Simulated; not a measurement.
**MnAu: magnetic states**

Aim, for MnAu: find which magnetic order is lowest.

Program: an electronic-structure code. Level of theory: DFT PBE, scalar-relativistic, plane waves, PAW for the base; runs at other levels say so in their headings and inputs. These are calculated values, not measurements.

## Step 1: The starting structure

The structure is tetragonal, space group P4/mmm (No. 123). Conventional cell: a = 3.189 Å, b = 3.189 Å, c = 3.310 Å, α = 90.00°, β = 90.00°, γ = 90.00°. Mn (site symmetry 4/mmm) has 8 Au at 2.80 Å and 6 Mn at 3.19 to 3.31 Å as nearest neighbours. Around Au (site symmetry 4/mmm) lie 8 Mn at 2.80 Å and 6 Au at 3.19 to 3.31 Å.

Coordinates:

```cif
data_structure
_symmetry_space_group_name_H-M 'P4/mmm'
_symmetry_Int_Tables_number 123
_cell_length_a 3.1887
_cell_length_b 3.1887
_cell_length_c 3.3099
_cell_angle_alpha 90.000
_cell_angle_beta 90.000
_cell_angle_gamma 90.000
_cell_volume 33.65
loop_
_atom_site_label
_atom_site_type_symbol
_atom_site_symmetry_multiplicity
_atom_site_Wyckoff_symbol
_atom_site_fract_x
_atom_site_fract_y
_atom_site_fract_z
_atom_site_occupancy
Mn1 Mn 1 d 0.50000 0.50000 0.50000 1
Au1 Au 1 a 0.00000 0.00000 0.00000 1
```

The structure comes from the Materials Project (structure only); it is used as listed.

## Step 2: The base run, which the others are set against

Contents of input.yaml:

```yaml
crystal:
  lattice:
    - [3.188725, 0.0, 0.0]
    - [0.0, 3.188725, 0.0]
    - [0.0, 0.0, 3.309863]
  atoms:
    - { symbol: Mn, position: [0.5, 0.5, 0.5], spin: 4.36 }
    - { symbol: Au, position: [0.0, 0.0, 0.0] }
basis:
  ecutwfc: 420
kpoints:
  mp_grid: { grid: [14, 14, 12] }
hamiltonian:
  xc: pbe
scf:
  occupations: { method: gaussian, width: 0.1 }
output:
  forces: true
  stress: true
  eigenvalues: true
  populations: true
magnetization:
  spin_polarized: true
```

It was run beforehand and gave: -8524.0794 eV/atom at zero smearing, pressure -1.43 GPa, largest force 0.000 eV/Å, no gap on the mesh, site moments Mn +3.96, Au +0.09 μB, in 12 SCF cycles and 36 s.

## Step 3: Magnetic start with r2SCAN: no spin polarisation

Contents of input.yaml:

```yaml
crystal:
  lattice:
    - [3.188725, 0.0, 0.0]
    - [0.0, 3.188725, 0.0]
    - [0.0, 0.0, 3.309863]
  atoms:
    - { symbol: Mn, position: [0.5, 0.5, 0.5] }
    - { symbol: Au, position: [0.0, 0.0, 0.0] }
basis:
  ecutwfc: 500
kpoints:
  mp_grid: { grid: [14, 14, 12] }
hamiltonian:
  xc: r2scan
scf:
  occupations: { method: gaussian, width: 0.1 }
  lower_state_search: "off"
output:
  forces: true
  stress: true
  eigenvalues: true
  write_density: true
  write_potential: true
  elf: true
  volumetric_format: npy
```

Launch:

```
> dft run input.yaml --threads 1 --pin off --max-ram 2560MiB --backend cpu --events-out ev --progress --plain --runs-dir out
```

Output:

```text
Warning: RAYON_NUM_THREADS=1 ignored (pool sized by the plan → 1); use --threads N
Engine: dft, aarch64-unknown-linux-gnu
Pseudopotentials: kind: paw
Pseudopotential: Mn, paw, valence charge 15, recommended cutoff 500 eV (meta_gga), Mn.paw
Pseudopotential: Au, paw, valence charge 19, recommended cutoff 500 eV (meta_gga), Au.paw
Functional definition: r2SCAN
  parameter k0 = 0.174
  parameter k1 = 0.065
  parameter a1 = 4.9479
  exchange = r2scan_x(k0 = k0, k1 = k1, a1 = a1)
  correlation = r2scan_c
Crystal: 2 atoms, lattice volume = 33.655 Å³
Basis set: ecut = 500 eV, 857 PW (Γ), exchange–correlation on 96×96×100 points (64 copies of the dense FFT grid, shifted against one another)
Bands: 21, of which v1, the nominal top of the filled ones, is band 17 counted from 1 (16 counted from 0)
Symmetry: 16 space group operations
Space group: P4/mmm (ITA 123), of the structure as read, at distance tolerance 3.2e-5 Å
k-points: 252 of 2352
Non-local potential: Mn, projectors of the file, l = 0: 3, l = 1: 2, l = 2: 3, l = 3: 1
Non-local potential: Au, projectors of the file, l = 0: 3, l = 1: 2, l = 2: 2, l = 3: 1
PAW form: soft (Blöchl's): semilocal exchange-correlation on the pseudo side does not see the compensation charge
PAW frozen core: Mn, regenerated for the run's functional (the file was generated under x = pbe(κ = 0.804, μ = 0.2195149727645171), c = pbe(β = 0.06672455060314922))
PAW frozen core: Au, regenerated for the run's functional (the file was generated under x = pbe(κ = 0.804, μ = 0.2195149727645171), c = pbe(β = 0.06672455060314922))
PAW one-centre angular grid: Mn, 590 points (default); XC on 160 Gauss nodes
PAW one-centre angular grid: Au, 590 points (default); XC on 160 Gauss nodes
Initial density: superposition of atomic densities (neutral atoms: chi_scale 0, normalization atom), corrected by the library's trained network
Initial wavefunctions: pseudopotential atomic-orbital guess
Functional: x = r2scan, c = r2scan; τ floored in thin density (d = 2e-4 eV/Å³)
SCF iter   1: F=-17064.768407 eV  HF=-17065.095261 eV  |F-HF|=3.27e-1  |Δ(HF+E_count)|=         —  Δρ=3.05e-2  dr2=3.83e-1  dr2_τ=2.69e-2  ethr=1.77e-3  ⟨swp⟩=4.1  Hψ=20257  notcnv=0
preconditioner: auto → none  [metal: Δε(μ)=0.004 eV  Ē_g=6.093 eV  σ=0.100 eV  W_gap=0.02  n_scr=6 (ndim 8)  ℏωp=27.2 eV  f_vac=0.000  D(μ)=4.11/eV (n_scr^D=56)  sad-step TF]
SCF iter   2: F=-17064.856366 eV  HF=-17065.125579 eV  |F-HF|=2.69e-1  |Δ(HF+E_count)|=   3.03e-2  Δρ=3.37e-2  dr2=3.02e-1  dr2_τ=1.28e-2  ethr=1.13e-3  ⟨swp⟩=2.3  Hψ=10289  notcnv=0  defer=7
SCF iter   3: F=-17065.085615 eV  HF=-17065.094364 eV  |F-HF|=8.75e-3  |Δ(HF+E_count)|=   3.12e-2  Δρ=9.64e-3  dr2=1.74e-2  dr2_τ=1.77e-3  ethr=8.89e-4  ⟨swp⟩=2.0  Hψ=7823  notcnv=0  defer=7
SCF iter   4: F=-17065.095611 eV  HF=-17065.096093 eV  |F-HF|=4.83e-4  |Δ(HF+E_count)|=   1.73e-3  Δρ=4.66e-3  dr2=2.90e-3  dr2_τ=9.91e-5  ethr=5.13e-5  ⟨swp⟩=2.0  Hψ=8887  notcnv=0  defer=7
SCF iter   5: F=-17065.095556 eV  HF=-17065.097419 eV  |F-HF|=1.86e-3  |Δ(HF+E_count)|=   1.33e-3  Δρ=2.82e-3  dr2=2.23e-3  dr2_τ=5.52e-5  ethr=8.53e-6  ⟨swp⟩=2.2  Hψ=10107  notcnv=0  defer=7
SCF iter   6: F=-17065.096780 eV  HF=-17065.097339 eV  |F-HF|=5.59e-4  |Δ(HF+E_count)|=   7.98e-5  Δρ=1.50e-3  dr2=6.57e-4  dr2_τ=1.12e-5  ethr=6.57e-6  ⟨swp⟩=1.0  Hψ=6405  notcnv=0  defer=7
SCF iter   7: F=-17065.097272 eV  HF=-17065.097304 eV  |F-HF|=3.13e-5  |Δ(HF+E_count)|=   3.55e-5  Δρ=5.46e-4  dr2=3.72e-5  dr2_τ=1.07e-6  ethr=1.93e-6  ⟨swp⟩=1.8  Hψ=6574  notcnv=0  defer=7
SCF iter   8: F=-17065.097299 eV  HF=-17065.097299 eV  |F-HF|=2.11e-7  |Δ(HF+E_count)|=   4.78e-6  Δρ=4.54e-5  dr2=4.64e-7  dr2_τ=4.54e-8  ethr=1.09e-7  ⟨swp⟩=1.8  Hψ=5892  notcnv=0  defer=7
SCF iter   9: F=-17065.097299 eV  HF=-17065.097299 eV  |F-HF|=2.29e-7  |Δ(HF+E_count)|=   1.22e-7  Δρ=3.03e-5  dr2=2.91e-7  dr2_τ=4.81e-9  ethr=2.94e-10  ⟨swp⟩=9.2  Hψ=39926  notcnv=0
SCF iter  10: F=-17065.097299 eV  HF=-17065.097299 eV  |F-HF|=5.46e-10  |Δ(HF+E_count)|=   9.84e-9  Δρ=3.30e-6  dr2=1.65e-9  dr2_τ=1.45e-10  ethr=2.94e-10  ⟨swp⟩=6.4  Hψ=33891  notcnv=0
SCF 1 converged in 10 iterations: F = -17065.097299 eV  dr2 = 1.65e-9
SCF converged after 10 iterations
Free energy (F): -17065.097299 eV
Harris-Foulkes:  -17065.097299 eV  (|F-HF|=5.46e-10)
Internal energy: -17065.077105 eV  (E = F + TS)
E sigma→0 (E₀):  -17065.087202 eV
Entropy (-TS):   -0.020194 eV (-10.097 meV/atom)
Fermi energy:    16.071312 eV
--- Per-component energies (eV) ---
  E_band       = -537.977786
  E_kinetic    = 904.418727
  E_local      = -3751.329592  (includes V_loc(G=0)·N_el)
  E_nonlocal   = 318.050603
  E_hartree    = 1556.338236
  E_xc         = -325.101652
  E_vxc        = -464.685425  (∫ρ·V_xc dr)
  E_paw        = -11040.049066  (= ΣΔE_a)
  E_vpaw       = -689.101501  (= ΣTr[D̂ρ^β])
  E_aug_tail   = 0.000694  (compensation charges beyond the density's cutoff)
  E_vtau       = 31.992229  (kinetic-family band-sum trace: ∫τ·v_τ [+ j·A + Jᵃ·Aᵃ] dr)
  E_ewald      = -4726.945689
  E_core_change = -0.459367  (= ΣΔE_core)
  E_smearing   = -0.020194  (= −TS)
  E_closure    = 0.000000  (closes the sum)
  Σ components = -17065.097299   (vs F -17065.097299, Δ=0.00e0)
--- Forces (eV/Å), atoms counted from 1 ---
  atom   1  Mn     0.00000000     0.00000000     0.00000000
  atom   2  Au    -0.00000000     0.00000000     0.00000000
  max |Σ_I F_I| component: 9.74e-29 eV/Å
--- Stress (GPa, compression-positive) ---
      -24.033225       0.000000       0.000000
        0.000000     -24.033225       0.000000
        0.000000       0.000000     -22.567791
  P = ⅓ Tr σ = -23.5447 GPa (-235.447 kbar)
--- Band table (eV; the first three rows and the last of 252) ---
  k-point 0: bands = ["-91.5647", "-65.9764", "-42.3707", "-42.3608", "-42.3608", "-33.4332", "-33.4332", "-33.4332", "7.5358", "10.4175", "10.4471", "12.3304", "12.3304", "12.4888", "15.5511", "15.7426", "16.6957", "16.6957", "16.7042", "22.7732", "23.9233"]
  k-point 1: bands = ["-91.5647", "-65.9764", "-42.3722", "-42.3606", "-42.3606", "-33.4345", "-33.4332", "-33.4332", "7.6523", "10.4495", "10.5064", "12.3087", "12.3087", "12.5063", "15.5056", "15.7495", "16.6077", "16.6077", "16.6793", "22.0206", "24.1741"]
  k-point 2: bands = ["-91.5646", "-65.9762", "-42.3762", "-42.3603", "-42.3603", "-33.4381", "-33.4331", "-33.4331", "7.9904", "10.5397", "10.6795", "12.2493", "12.2493", "12.5554", "15.3779", "15.7549", "16.3875", "16.3875", "16.6103", "20.4605", "24.8767"]
  k-point 251: bands = ["-91.5626", "-65.9718", "-42.3919", "-42.3919", "-42.3866", "-33.4588", "-33.4588", "-33.4477", "10.6861", "10.7850", "10.7850", "13.3540", "13.5217", "14.3658", "14.4089", "14.4089", "16.5182", "16.5743", "19.9938", "22.8493", "22.8493"]
```

Run time: 36 s. Hardware: 1 thread of Arm Neoverse V1, shared host; peak memory 0.51 GiB.

Density in a lattice plane of the grid's cell (edges 3.19 and 3.31 Å, at 0.000 of the third edge), which holds Au.

Values in e/Å³, 12 rows by 12 columns:
```
11.86  9.57  5.52  1.86  0.56  0.25  0.19  0.25  0.56  1.86  5.52  9.57
 6.63  5.29  2.84  0.93  0.40  0.22  0.17  0.22  0.40  0.93  2.84  5.29
 2.27  1.76  0.94  0.46  0.27  0.18  0.16  0.18  0.27  0.46  0.94  1.76
 0.58  0.50  0.37  0.26  0.19  0.16  0.15  0.16  0.19  0.26  0.37  0.50
 0.22  0.21  0.19  0.17  0.16  0.15  0.15  0.15  0.16  0.17  0.19  0.21
 0.17  0.17  0.16  0.15  0.15  0.15  0.15  0.15  0.15  0.15  0.16  0.17
 0.22  0.21  0.19  0.17  0.16  0.15  0.15  0.15  0.16  0.17  0.19  0.21
 0.58  0.50  0.37  0.26  0.19  0.16  0.15  0.16  0.19  0.26  0.37  0.50
 2.27  1.76  0.94  0.46  0.27  0.18  0.16  0.18  0.27  0.46  0.94  1.76
 6.63  5.29  2.84  0.93  0.40  0.22  0.17  0.22  0.40  0.93  2.84  5.29
11.86  9.57  5.52  1.86  0.56  0.25  0.19  0.25  0.56  1.86  5.52  9.57
15.02 12.04  7.01  2.48  0.67  0.27  0.20  0.27  0.67  2.48  7.01 12.04
```
Columns run along the first of these edges and rows up along the second, over one cell in 12 and 12 even steps from the bottom left corner. Atoms in the plane (fractional): Au at (0.00, 0.00).

ELF in the same plane.

Values, 12 rows by 12 columns:
```
0.70 0.63 0.56 0.46 0.31 0.22 0.18 0.22 0.31 0.46 0.56 0.63
0.60 0.56 0.47 0.36 0.27 0.23 0.21 0.23 0.27 0.36 0.47 0.56
0.49 0.44 0.36 0.29 0.27 0.26 0.25 0.26 0.27 0.29 0.36 0.44
0.31 0.30 0.27 0.27 0.28 0.28 0.28 0.28 0.28 0.27 0.27 0.30
0.21 0.21 0.23 0.25 0.28 0.29 0.29 0.29 0.28 0.25 0.23 0.21
0.17 0.18 0.21 0.25 0.28 0.29 0.30 0.29 0.28 0.25 0.21 0.18
0.21 0.21 0.23 0.25 0.28 0.29 0.29 0.29 0.28 0.25 0.23 0.21
0.31 0.30 0.27 0.27 0.28 0.28 0.28 0.28 0.28 0.27 0.27 0.30
0.49 0.44 0.36 0.29 0.27 0.26 0.25 0.26 0.27 0.29 0.36 0.44
0.60 0.56 0.47 0.36 0.27 0.23 0.21 0.23 0.27 0.36 0.47 0.56
0.70 0.63 0.56 0.46 0.31 0.22 0.18 0.22 0.31 0.46 0.56 0.63
0.80 0.70 0.60 0.51 0.34 0.22 0.17 0.22 0.34 0.51 0.60 0.70
```
Columns run along the first of these edges and rows up along the second, over one cell in 12 and 12 even steps from the bottom left corner. Atoms in the plane (fractional): Au at (0.00, 0.00).

Both are smooth fields of the valence electrons: close to the nuclei they are not physical.

Result: -8532.5436 eV/atom at zero smearing, pressure -23.54 GPa and no gap on the mesh.

[end of part 1 of 2]
